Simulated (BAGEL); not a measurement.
**HF/def2-SVP (density fitting with cc-pvqz-jkfit) run of CHBr3 (bromoform)**

What is the vertical ionisation energy of CHBr3 (bromoform) at HF/def2-SVP (density fitting with cc-pvqz-jkfit)? 

The calculation is run with BAGEL 1.2.2.

**The experiment to reproduce.**

NIST CCCBDB quotes, for the gas: dipole moment 0.99 D.

The runs below are set against these values where they give the same quantity.

### Step 1. Starting point

CHBr3 has 5 atoms, charge 0, and is taken as a singlet. As SMILES, `BrC(Br)Br`. The shape is that of a PBE0-D4/def2-TZVP optimisation.

Bond lengths: Br1–C2 1.922 Å, C2–Br3 1.922 Å, C2–Br4 1.922 Å, C2–H5 1.083 Å. Angles: Br1–C2–Br3 111.8°, Br1–C2–Br4 111.8°, Br3–C2–Br4 111.8°, Br1–C2–H5 107.1°, Br3–C2–H5 107.1°, Br4–C2–H5 107.1°.

### Step 2. The energy at HF/def2-SVP (density fitting with cc-pvqz-jkfit)

hf.json

```json
{ "bagel" : [

{
  "title" : "molecule",
  "basis" : "svp",
  "df_basis" : "cc-pvqz-jkfit",
  "angstrom" : "true",
  "geometry" : [
    { "atom" : "Br", "xyz" : [   -0.678530,    0.301690,    1.738170 ] },
    { "atom" : "C", "xyz" : [    0.069950,    0.097560,   -0.020620 ] },
    { "atom" : "Br", "xyz" : [    1.208400,   -1.447050,   -0.136140 ] },
    { "atom" : "Br", "xyz" : [   -1.291550,    0.082940,   -1.377570 ] },
    { "atom" : "H", "xyz" : [    0.691730,    0.964850,   -0.203840 ] }
  ]
},
{ "title" : "hf" },
{ "title" : "print", "file" : "orbitals.molden", "orbitals" : "true" }

]}
```

Command:

```sh
$ BAGEL_NUM_THREADS=1 BAGEL hf.json > hf.out
```

The program printed:

```text
* using 1 threads per process

  ===============================================================
  ===============================================================

  *** Geometry ***

  { "atom" : "Br", "xyz" : [     -1.282236,      0.570111,      3.284665 ] },
  { "atom" : "C", "xyz" : [      0.132186,      0.184362,     -0.038966 ] },
  { "atom" : "Br", "xyz" : [      2.283545,     -2.734528,     -0.257267 ] },
  { "atom" : "Br", "xyz" : [     -2.440676,      0.156734,     -2.603230 ] },
  { "atom" : "H", "xyz" : [      1.307180,      1.823302,     -0.385202 ] },

  Number of auxiliary basis functions:      811

  Since a DF basis is specified, we compute 2- and 3-index integrals:
    o Being stored without compression. Storage requirement is 0.086 GB

  Number of basis functions:      115
  Number of electrons      :      112

    * METHOD: MOLECULE                             0.89

  *** RHF ***

  === Nuclear Repulsion ===
   809.8474688189

      * DIIS with orbital gradients will be used.

  === RHF iteration (svp) ===
      0      -7754.62996718          0.00692031           0.66
      1      -7754.66264504          0.00511933           0.66
      2      -7754.68797106          0.00088609           0.66
      3      -7754.68965719          0.00016806           0.66
      4      -7754.68972462          0.00006629           0.66
      5      -7754.68973624          0.00001786           0.66
      6      -7754.68973725          0.00000426           0.66
      7      -7754.68973733          0.00000115           0.65
      8      -7754.68973733          0.00000042           0.67
      9      -7754.68973733          0.00000011           0.67
     10      -7754.68973733          0.00000002           0.67
     11      -7754.68973733          0.00000001           0.67
    * SCF iteration converged.

    * Permanent dipole moment:
           (   -0.234705,    -0.327375,     0.069176) a.u.

    * METHOD: HF                                   8.75

    * METHOD: PRINT                                0.03

  ===============================================================
```

Run time: 9.9 s. Hardware: 1 thread of Arm Neoverse V1, shared host; peak memory 0.34 GiB.

### Step 3. The doublet cation at the same level

job.json

```json
{ "bagel": [

{
  "title": "molecule",
  "basis": "svp",
  "df_basis": "cc-pvqz-jkfit",
  "angstrom": true,
  "geometry": [
    { "atom": "Br", "xyz": [      -0.678530,       0.301690,       1.738170 ] },
    { "atom": "C", "xyz": [       0.069950,       0.097560,      -0.020620 ] },
    { "atom": "Br", "xyz": [       1.208400,      -1.447050,      -0.136140 ] },
    { "atom": "Br", "xyz": [      -1.291550,       0.082940,      -1.377570 ] },
    { "atom": "H", "xyz": [       0.691730,       0.964850,      -0.203840 ] }
  ]
},

{
  "title": "uhf",
  "charge": 1,
  "nopen": 1
},

{
  "title": "print",
  "file": "orbitals.molden",
  "orbitals": true
}

]}
```

Command:

```sh
$ BAGEL_NUM_THREADS=1 BAGEL job.json > job.out
```

The program printed:

```text
* using 1 threads per process

  ===============================================================
  ===============================================================

  *** Geometry ***

  { "atom" : "Br", "xyz" : [     -1.282236,      0.570111,      3.284665 ] },
  { "atom" : "C", "xyz" : [      0.132186,      0.184362,     -0.038966 ] },
  { "atom" : "Br", "xyz" : [      2.283545,     -2.734528,     -0.257267 ] },
  { "atom" : "Br", "xyz" : [     -2.440676,      0.156734,     -2.603230 ] },
  { "atom" : "H", "xyz" : [      1.307180,      1.823302,     -0.385202 ] },

  Number of auxiliary basis functions:      811

  Since a DF basis is specified, we compute 2- and 3-index integrals:
    o Being stored without compression. Storage requirement is 0.086 GB

  Number of basis functions:      115
  Number of electrons      :      112

    * METHOD: MOLECULE                             0.88

  *** Open-shell HF ***

  === Nuclear Repulsion ===
   809.8474688189

      * DIIS with orbital gradients will be used.

  === UHF iteration (svp) ===
      0      -7754.22589731          0.01542235           1.26
      1      -7754.26930587          0.01120698           1.27
      2      -7754.28222690          0.00931164           1.26
      3      -7754.30262495          0.00055136           1.26
      4      -7754.30292768          0.00017720           1.28
      5      -7754.30294893          0.00005702           1.28
      6      -7754.30295253          0.00001071           1.27
      7      -7754.30295274          0.00000337           1.28
      8      -7754.30295279          0.00000112           1.27
      9      -7754.30295280          0.00000085           1.25
     10      -7754.30295281          0.00000091           1.26
     11      -7754.30295280          0.00000072           1.26
     12      -7754.30295280          0.00000031           1.26
     13      -7754.30295280          0.00000012           1.26
     14      -7754.30295280          0.00000005           1.29
     15      -7754.30295280          0.00000003           1.27
     16      -7754.30295280          0.00000002           1.29
     17      -7754.30295280          0.00000001           1.29
    * SCF iteration converged.

    * S^2 (UHF) is 0.7653

    * Permanent dipole moment:
           (   -0.240655,    -0.335581,     0.070971) a.u.

    * METHOD: UHF                                 23.64

    * METHOD: PRINT                                0.03

  ===============================================================
```

Run time: 25 s. Hardware: 1 thread of Arm Neoverse V1, shared host; peak memory 0.34 GiB.

### Step 4. What came out

At HF/def2-SVP (density fitting with cc-pvqz-jkfit):

```
                                          quantity           value
                       singlet CHBr3: total energy  -7754.68974 Eh
                      singlet CHBr3: dipole moment          1.04 D
                        singlet CHBr3: HOMO energy       -11.01 eV
                        singlet CHBr3: LUMO energy         2.25 eV
                      singlet CHBr3: HOMO–LUMO gap        13.26 eV
                      doublet cation: total energy  -7754.30295 Eh
                              doublet cation: ⟨S²⟩           0.765
vertical ionisation energy (to the doublet cation)       10.525 eV
```

In words: The vertical ionisation energy comes to 10.52 eV (1016 kJ/mol). −ε(HOMO) before ionisation, 11.01 eV, is 0.49 eV above this ionisation energy. At HF/def2-SVP: Experiment gives 0.99 D for the dipole moment (NIST CCCBDB), so the computed value is 0.05 D (5 %) too high.
